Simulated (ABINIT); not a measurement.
Here is an ABINIT 10.8.3 (patched build) calculation.

run.abi

```
# Datasets: ground state, then fixed potential
ndtset 2

# Pseudopotentials
pp_dirpath "./"
pseudos "Te.LDA_PW-JTH.xml, Sn.LDA_PW-JTH.xml, In.LDA_PW-JTH.xml"

# Structure
acell 7.6742361723 7.6742361723 7.6742361723 Angstrom
rprim
     0.2908994078     0.1679508514     0.9418970464
    -0.2908994078     0.1679508514     0.9418970464
     0.0000000000    -0.3359017028     0.9418970464
ntypat 3
znucl 52 50 49
natom 4
typat 1 1 2 3
xred
     0.2508772100     0.2508772100     0.2508772100
     0.7491227900     0.7491227900     0.7491227900
     0.5000000000     0.5000000000     0.5000000000
     0.0000000000     0.0000000000     0.0000000000

# Plane-wave basis
ecut 707.496042 eV
pawecutdg 48.0

# Exchange and correlation
ixc -208012
usekden 1
pawxcdev 0

# Bands and occupations
occopt 3
tsmear 0.05 eV

# SCF cycle
nstep 100
diemix 0.3
optforces 0
optstress 0

# Output
iomode 3
prtwf 0
prteig 0
prtebands 0
prtden1 1
prtkden1 1

# Dataset 1
kptopt1 1
ngkpt1 5 5 5
nshiftk1 1
shiftk1 0.0 0.0 0.0
nband1 24
tolvrs1 1.0e-7

# Dataset 2: bands along G-L-B1
iscf2 -2
getden2 1
getkden2 1
nband2 30
nbdbuf2 4
tolwfr2 1.0e-11
kptopt2 -2
ndivsm2 6
prteig2 1
kptbounds2
     0.0000000000     0.0000000000     0.0000000000
     0.5000000000     0.0000000000     0.0000000000
     0.5000000000     0.1878632709    -0.1878632709
```

Potentials or basis: JTH PAW LDA v2.0.

Run with:

```console
$ mpirun --bind-to none -np 4 abinit run.abi > log 2>&1
```

What does it give for the band gap on the k mesh?

None (metal or under the smearing width).

Levels at the corners of the path, in eV from the Fermi level:
```tsv
point	band 18	band 19	band 20	band 21	band 22	band 23
Γ	-1.57	-1.57	1.09	1.38	1.42	1.42
L	-2.52	-1.70	-1.26	3.19	3.37	3.83
B1	-2.70	-1.21	-0.68	2.68	2.82	3.86
```

Caveat: the constant c of TB-mBJ comes from the pseudo density here, which moves gaps by up to 0.3 eV between sets of potentials; spin-orbit coupling is left out, which moves the levels of the heavy elements.

Cost: the TB-mBJ band structure behind this (4 atoms in its input) took 14 min (wall time) on 4 MPI ranks of Arm Neoverse V2. The host was shared with other jobs, which can slow a run.
